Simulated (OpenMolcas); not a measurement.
**Ag⁵⁺ among point charges: CASSCF and CASPT2 levels and susceptibility**

Aim: the splitting of the states of Ag⁵⁺ in the field of 5 point charges, its lowest levels with spin-orbit coupling and its magnetic susceptibility.

Program: OpenMolcas 26.06. Level of theory: state-averaged CASSCF and CASPT2, spin-orbit coupling by RASSI with atomic mean-field integrals. These are calculated values, not measurements, unless marked.

## (1) The system

| Item | Value |
| --- | --- |
| Species | Ag⁵⁺ (silver, Z = 47, 42 electrons) |
| Basis | ANO-RCC-VDZP [6s5p3d1f], 43 functions |
| Scalar Hamiltonian | DKH2, point nucleus |
| Inactive shells | 1s 2s 2p 3s 3p 3d 4s 4p |
| Active space | 6 electrons in 5 orbitals (4d) |
| Some configurations of this space | 4d6 |
| Orbitals | optimised for each spin and parity, averaged over all roots |

Outer shells as boxes (Hund's rule):

4d6
```
4d [↑↓][↑ ][↑ ][↑ ][↑ ]
```

The ion sits among 5 point charges of -1 e arranged as a square pyramid (C4v), 2.16 Å from the ion, with the axial distance 2.354 Å.

The work runs as a chain of OpenMolcas steps in one folder; each step below is one input file. Labels, J, g values, rates, χT and fits are worked out afterwards by a script from the matrices that RASSI stores.

## (2) GATEWAY and SEWARD: basis and integrals

The input, a.inp:

```
&GATEWAY
Coord
1

Ag 0.0 0.0 0.0
Basis=ANO-RCC-VDZP
Group=NoSym
NoMove
AngMom=0.0 0.0 0.0
AMFI
XField
5 Angstrom 0
2.160000 0.000000 0.000000 -1.000000
0.000000 2.160000 0.000000 -1.000000
-2.160000 0.000000 0.000000 -1.000000
0.000000 -2.160000 0.000000 -1.000000
0.000000 0.000000 2.354400 -1.000000
&SEWARD
```

On the command line:

```console
$ OMP_NUM_THREADS=1 MOLCAS_MEM=1689 MOLCAS_PROJECT=a pymolcas a.inp > a.log
```

What it wrote:

```text
Basis set label: AG.ANO-RCC...6S5P3D1F.

      Electronic valence basis set:
      ------------------
      Associated Effective Charge  47.000000 au
      Associated Actual Charge     47.000000 au
      Nuclear Model: Point charge

      Shell  nPrim  nBasis  Cartesian Spherical Contaminant
         s      21       6        X
         p      18       5        X
         d      13       3                 X
         f       6       1                 X
                  Relativistic Douglas-Kroll-Hess integrals:
                    - DKH order of Hamiltonian: 2
                    - DKH order of Properties : 0
                  Atomic mean-field integrals
```

## (3) Reference wave functions, quintets, 5 roots

The input, a.inp:

```
&RASSCF
FileOrb=start.orb
Symmetry=1
Spin=5
nActEl=6 0 0
Inactive=18
Ras2=5
CIRoot=5 5 1
SDav=5
CIMx=300
Iter=120 100
PrWF=0.3
OrbListing=Nothing
MaxOrb=0
>>> COPY $Project.JobIph JOB001
```

On the command line:

```console
$ OMP_NUM_THREADS=1 MOLCAS_MEM=1689 MOLCAS_PROJECT=a pymolcas a.inp > a.log
```

start.orb holds the contracted functions of the basis, ordered by shell, or the orbitals of the step before.

What it wrote, cut to the lines that bear on the results:

```text
[...]
      Number of active orbitals                  5
[...]
      Spin quantum number                      2.0
[...]
      Active orbitals                            5
[...]
      Number of CSFs                             5
      Number of root(s) required                 5
[...]
      Convergence after  7 iterations
[...]
      Natural orbitals and occupation numbers for root  1
      sym 1:   1.000000   2.000000   1.000000   1.000000   1.000000
      Natural orbitals and occupation numbers for root  2
      sym 1:   1.000000   2.000000   1.000000   1.000000   1.000000
      Natural orbitals and occupation numbers for root  3
      sym 1:   1.000000   1.000000   2.000000   1.000000   1.000000
::    RASSCF root number  1 Total energy:  -5311.49364989
::    RASSCF root number  2 Total energy:  -5311.49364989
::    RASSCF root number  3 Total energy:  -5311.49350086
::    RASSCF root number  4 Total energy:  -5311.48261682
::    RASSCF root number  5 Total energy:  -5311.47506199
```

## (4) CASSCF: triplets, 45 roots

The input, a.inp:

```
&RASSCF
FileOrb=start.orb
Symmetry=1
Spin=3
nActEl=6 0 0
Inactive=18
Ras2=5
CIRoot=45 45 1
SDav=45
CIMx=300
Iter=120 100
PrWF=0.3
OrbListing=Nothing
MaxOrb=0
>>> COPY $Project.JobIph JOB002
```

What it wrote, cut to the lines that bear on the results:

```text
[...]
      Number of active orbitals                  5
[...]
      Spin quantum number                      1.0
[...]
      Active orbitals                            5
[...]
      Number of CSFs                            45
      Number of root(s) required                45
[...]
      Convergence after  7 iterations
[...]
      Natural orbitals and occupation numbers for root  1
      sym 1:   1.638595   1.338217   1.388264   1.028753   0.606171
      Natural orbitals and occupation numbers for root  2
      sym 1:   1.338217   1.638595   1.028753   1.388264   0.606171
      Natural orbitals and occupation numbers for root  3
      sym 1:   1.052898   1.052898   1.660441   1.663271   0.570491
::    RASSCF root number  1 Total energy:  -5311.39102971
::    RASSCF root number  2 Total energy:  -5311.39102971
::    RASSCF root number  3 Total energy:  -5311.38807360
[...]
::    RASSCF root number 27 Total energy:  -5311.35513299
::    RASSCF root number 28 Total energy:  -5311.35513299
::    RASSCF root number 29 Total energy:  -5311.35410200
::    RASSCF root number 30 Total energy:  -5311.35359116
```

## (5) Reference wave functions, singlets, 50 roots

The input, a.inp:

```
&RASSCF
FileOrb=start.orb
Symmetry=1
Spin=1
nActEl=6 0 0
Inactive=18
Ras2=5
CIRoot=50 50 1
SDav=50
CIMx=300
Iter=120 100
PrWF=0.3
OrbListing=Nothing
MaxOrb=0
>>> COPY $Project.JobIph JOB003
```

What it wrote, cut to the lines that bear on the results:

```text
[...]
      Number of active orbitals                  5
[...]
      Spin quantum number                      0.0
[...]
      Active orbitals                            5
[...]
      Number of CSFs                            50
      Number of root(s) required                50
[...]
      Convergence after  7 iterations
[...]
      Natural orbitals and occupation numbers for root  1
      sym 1:   0.337153   1.714161   1.769201   1.769201   0.410284
      Natural orbitals and occupation numbers for root  2
      sym 1:   0.560026   1.709696   1.453859   1.279426   0.996992
      Natural orbitals and occupation numbers for root  3
      sym 1:   0.560026   1.453859   1.279426   1.709696   0.996992
::    RASSCF root number  1 Total energy:  -5311.33992162
::    RASSCF root number  2 Total energy:  -5311.33977069
::    RASSCF root number  3 Total energy:  -5311.33977069
[...]
::    RASSCF root number 27 Total energy:  -5311.28514457
::    RASSCF root number 28 Total energy:  -5311.27526402
::    RASSCF root number 29 Total energy:  -5311.26697882
::    RASSCF root number 30 Total energy:  -5311.26697882
```

## (6) State interaction with spin-orbit coupling

The input, a.inp:

```
&RASSI
NrOfJobIphs=3 5 45 50
1 2 3 4 5
1 2 3 4 5 6 7 8 9 10 11 12 13 14 15 16 17 18 19 20 21 22 23 24 25 26 27
28 29 30 31 32 33 34 35 36 37 38 39 40 41 42 43 44 45
1 2 3 4 5 6 7 8 9 10 11 12 13 14 15 16 17 18 19 20 21 22 23 24 25 26 27
28 29 30 31 32 33 34 35 36 37 38 39 40 41 42 43 44 45 46 47 48 49 50
IphNames
JOB001
JOB002
JOB003
EJob
SpinOrbit
DIPRint=1.0
SOCoupling=1000.0
Subsets=2
Property=9
'ANGMOM' 1 'ANGMOM' 2 'ANGMOM' 3 'MLTPL  1' 1 'MLTPL  1' 2 'MLTPL  1' 3
'AMFI' 1 'AMFI' 2 'AMFI' 3
SOProperty=3
'ANGMOM' 1 'ANGMOM' 2 'ANGMOM' 3
```

On the command line:

```console
$ OMP_NUM_THREADS=1 MOLCAS_MEM=1689 MOLCAS_PROJECT=a pymolcas a.inp > a.log
```

What it wrote:

```text
SPIN-FREE ENERGIES:
  (Shifted by EMIN (a.u.) =      -5311.4936498934)

 SF State       Relative EMIN(au)   Rel lowest level(eV)    D:o, cm**(-1)      L_eff

     1             0.0000000000        0.0000000000              0.0000         2.0
     2             0.0000000000        0.0000000000              0.0000         2.0
     3             0.0001490322        0.0040553728             32.7088         2.0
     4             0.0110330703        0.3002251368           2421.4790         2.0
     5             0.0185879051        0.5058026663           4079.5736         2.0
     6             0.1026201852        2.7924374970          22522.5273         4.9
     7             0.1026201852        2.7924374970          22522.5273         4.9
     8             0.1055762932        2.8728772929          23171.3180         4.8
     9             0.1064180453        2.8957825342          23356.0613         4.9
    10             0.1068575657        2.9077424927          23452.5248         4.9
    11             0.1068575657        2.9077424927          23452.5248         4.9
    12             0.1079156461        2.9365343272          23684.7466         5.0
    13             0.1084970392        2.9523548401          23812.3477         4.7
    14             0.1094173763        2.9773984876          24014.3383         4.8
    15             0.1094173763        2.9773984876          24014.3383         4.8
    16             0.1103011028        3.0014459125          24208.2939         4.9
    17             0.1187744903        3.2320185313          26067.9875         2.5
    18             0.1187744903        3.2320185313          26067.9875         2.5
    19             0.1212964576        3.3006447582          26621.4953         3.2
    20             0.1225977970        3.3360560074          26907.1063         1.9
    21             0.1243753673        3.3844261579          27297.2379         3.1
    22             0.1248951268        3.3985695354          27411.3119         3.1
    23             0.1248951268        3.3985695354          27411.3119         3.1
    24             0.1266677346        3.4468046511          27800.3544         2.8
    25             0.1266677346        3.4468046511          27800.3544         2.8
    26             0.1266703341        3.4468753861          27800.9249         3.2
    27             0.1336537676        3.6369042923          29333.6114         4.0
    28             0.1338587959        3.6424833966          29378.6099         3.9
    29             0.1340200954        3.6468725799          29414.0110         3.9
    30             0.1340200954        3.6468725799          29414.0110         3.9
    31             0.1383499987        3.7646952531          30364.3150         4.0
    32             0.1385169002        3.7692368725          30400.9456         3.9
    33             0.1385169002        3.7692368725          30400.9456         3.9
    34             0.1395478902        3.7972915402          30627.2218         4.0
    35             0.1400587295        3.8111921853          30739.3380         4.0
    51             0.1537282730        4.1831594146          33739.4561         5.6
    52             0.1538792076        4.1872665544          33772.5824         5.8
    53             0.1538792076        4.1872665544          33772.5824         5.8
    54             0.1544155734        4.2018618106          33890.3011         5.9
    55             0.1545347263        4.2051041251          33916.4521         6.0
Eigenvalues of complex Hamiltonian:
   -----------------------------------
  (Shifted by EMIN (a.u.) =      -5311.4936498934)

 SO State       Relative EMIN(au)   Rel lowest level(eV)    D:o, cm**(-1)     J-value

     1            -0.0144300527        0.0000000000              0.0000         4.0
     2            -0.0141225793        0.0083667761             67.4826         3.9
     3            -0.0141225793        0.0083667761             67.4826         3.9
     4            -0.0132406423        0.0323655052            261.0454         3.5
     5            -0.0128995481        0.0416471499            335.9069         3.4
     6            -0.0107894029        0.0990671279            799.0303         2.7
     7            -0.0107894029        0.0990671279            799.0303         2.7
     8            -0.0013953605        0.3546920418           2860.7842         2.3
     9            -0.0008553115        0.3693875249           2979.3113         1.6
    10            -0.0002926020        0.3846996302           3102.8118         2.7
    11            -0.0002926020        0.3846996302           3102.8118         2.7
    12            -0.0000748632        0.3906246035           3150.5999         2.3
    13             0.0012328639        0.4262096728           3437.6128         2.0
    14             0.0016935534        0.4387456707           3538.7225         1.9
    15             0.0069357932        0.5813942851           4689.2612         1.6
    16             0.0069357932        0.5813942851           4689.2612         1.6
    17             0.0078447184        0.6061273984           4888.7472         1.5
    18             0.0082287390        0.6165771312           4973.0299         1.3
    19             0.0082287390        0.6165771312           4973.0299         1.3
    20             0.0108493753        0.6878882794           5548.1931         1.6
    21             0.0174431222        0.8673132731           6995.3533         1.9
    22             0.0196795528        0.9281696496           7486.1931         1.7
    23             0.0196795528        0.9281696496           7486.1931         1.7
    24             0.0231255455        1.0219398882           8242.5011         1.1
    25             0.0231515891        1.0226485696           8248.2170         1.2
    26             0.0905904807        2.8577542956          23049.3428         3.5
    27             0.0905965273        2.8579188332          23050.6699         3.7
    28             0.0908786390        2.8655954826          23112.5863         3.8
    29             0.0908786390        2.8655954826          23112.5863         3.8
    30             0.0936913267        2.9421326144          23729.8999         2.0
    31             0.0951705004        2.9823829817          24054.5410         2.7
    32             0.0956175413        2.9945475848          24152.6551         3.2
    33             0.0960714427        3.0068988702          24252.2750         3.4
    34             0.0960714427        3.0068988702          24252.2750         3.4
    35             0.0966293961        3.0220815555          24374.7316         4.0
    36             0.0967568615        3.0255500657          24402.7070         3.9
    37             0.0968542335        3.0281996942          24424.0777         4.1
    38             0.0968542335        3.0281996942          24424.0777         4.1
    39             0.0993380204        3.0957869788          24969.2059         5.0
    40             0.0995669126        3.1020154527          25019.4419         5.2
    41             0.0995669126        3.1020154527          25019.4419         5.2
Weights of the five most important spin-orbit-free states for each spin-orbit state.

 SO State  Total energy (au)           Spin-free states, spin, and weights
 -------------------------------------------------------------------------------------------------------
    1        -0.014430       3 2.0  0.5171    2 2.0  0.2219    1 2.0  0.2219   26 1.0  0.0104    4 2.0  0.0076
    2        -0.014123       3 2.0  0.4574    2 2.0  0.3092    1 2.0  0.1826    4 2.0  0.0164   26 1.0  0.0071
    3        -0.014123       3 2.0  0.4574    1 2.0  0.3092    2 2.0  0.1826    4 2.0  0.0164   26 1.0  0.0071
    4        -0.013241       1 2.0  0.3124    2 2.0  0.3124    3 2.0  0.2772    4 2.0  0.0707   21 1.0  0.0091
    5        -0.012900       2 2.0  0.3171    1 2.0  0.3171    3 2.0  0.2961    5 2.0  0.0415   19 1.0  0.0085
    6        -0.010789       2 2.0  0.4326    1 2.0  0.4163    4 2.0  0.0757    5 2.0  0.0478   21 1.0  0.0099
    7        -0.010789       1 2.0  0.4326    2 2.0  0.4163    4 2.0  0.0757    5 2.0  0.0478   21 1.0  0.0099
    8        -0.001395       4 2.0  0.4602    1 2.0  0.2008    2 2.0  0.2008    5 2.0  0.1156   25 1.0  0.0054
    9        -0.000855       4 2.0  0.6414    5 2.0  0.3223   25 1.0  0.0084   24 1.0  0.0084    3 2.0  0.0043
   10        -0.000293       2 2.0  0.4576    1 2.0  0.3590    3 2.0  0.1205    4 2.0  0.0360    5 2.0  0.0101
   11        -0.000293       1 2.0  0.4576    2 2.0  0.3590    3 2.0  0.1205    4 2.0  0.0360    5 2.0  0.0101
   12        -0.000075       2 2.0  0.2740    1 2.0  0.2740    5 2.0  0.2393    4 2.0  0.1885   17 1.0  0.0060
```

These steps: 30 s of run time, 1 thread of Arm Neoverse V1, shared host.

States without spin-orbit coupling:

```
  state  degeneracy  E (cm-1)  free-ion L (%)
quintet           2         0         D (100)
quintet           1        33         D (100)
quintet           1      2421         D (100)
quintet           1      4080         D (100)
triplet           2     22523          H (93)
triplet           1     23171          H (90)
triplet           1     23356          H (90)
triplet           2     23453          H (92)
triplet           1     23685          H (95)
triplet           1     23812          H (83)
triplet           2     24014          H (84)
triplet           1     24208          H (89)
triplet           2     26068          P (56)
triplet           1     26621          F (77)
triplet           1     26907          P (82)
triplet           1     27297          F (86)
triplet           2     27411          F (66)
triplet           2     27800          F (71)
triplet           1     27801          F (74)
triplet           1     29334          G (98)
triplet           1     29379          G (75)
triplet           2     29414          G (81)
triplet           1     30364          G (78)
triplet           2     30401          G (79)
```

With spin-orbit coupling:

| E (cm-1) | Degeneracy | 2S+1 | g |
| --- | --- | --- | --- |
| 0.0 | 1 | 5 |  |
| 67.5 | 2 | 5 | 0.00 0.00 3.18 |
| 261.0 | 1 | 5 |  |
| 335.9 | 1 | 5 |  |
| 799.0 | 2 | 5 | 0.00 0.00 9.65 |
| 2861 | 1 | 5 |  |
| 2979 | 1 | 5 |  |
| 3103 | 2 | 5 | 0.00 0.00 3.89 |
| 3151 | 1 | 5 |  |
| 3438 | 1 | 5 |  |
| 3539 | 1 | 5 |  |
| 4689 | 2 | 5 | 0.00 0.00 0.73 |
| 4889 | 1 | 5 |  |
| 4973 | 2 | 5 | 0.00 0.00 2.16 |
| 5548 | 1 | 5 |  |
| 6995 | 1 | 5 |  |
| 7486 | 2 | 5 | 0.00 0.00 0.48 |
| 8243 | 1 | 5 |  |
| 8248 | 1 | 5 |  |
| 23049 | 1 | 3 |  |
| 23051 | 1 | 3 |  |
| 23113 | 2 | 3 | 0.00 0.00 1.03 |
| 23730 | 1 | 3 |  |
| 24055 | 1 | 3 |  |

The table of states holds 24 of 76 computed; the rest, higher up, is left out. Principal g values are given for doublets only; a zero marks a field direction without first-order Zeeman splitting.

Powder χT (cm³ K/mol): 0.23 at 2 K, 0.58 at 5 K, 1.15 at 10 K, 2.26 at 20 K, 4.07 at 50 K, 4.79 at 100 K, 5.03 at 150 K, 5.16 at 200 K, 5.24 at 250 K, 5.29 at 300 K.

Orbitals of the lowest block (energies include the constant potential of the surroundings):

```
shell     space  energy (hartree)  mean occupation  ⟨r²⟩ (bohr²)
   1s  inactive         -943.6042            2.000       0.00127
   2s  inactive         -143.5155            2.000        0.0213
   2p  inactive         -128.7395            6.000        0.0169
   3s  inactive          -29.0069            2.000         0.154
   3p  inactive          -24.0159            6.000         0.155
   3d  inactive          -16.1175           10.000         0.141
   4s  inactive           -5.7998            2.000         0.939
   4p  inactive           -4.2129            6.000          1.07
   4d      RAS2                              6.000          1.58
```

(Part 1 of 2 ends here.)
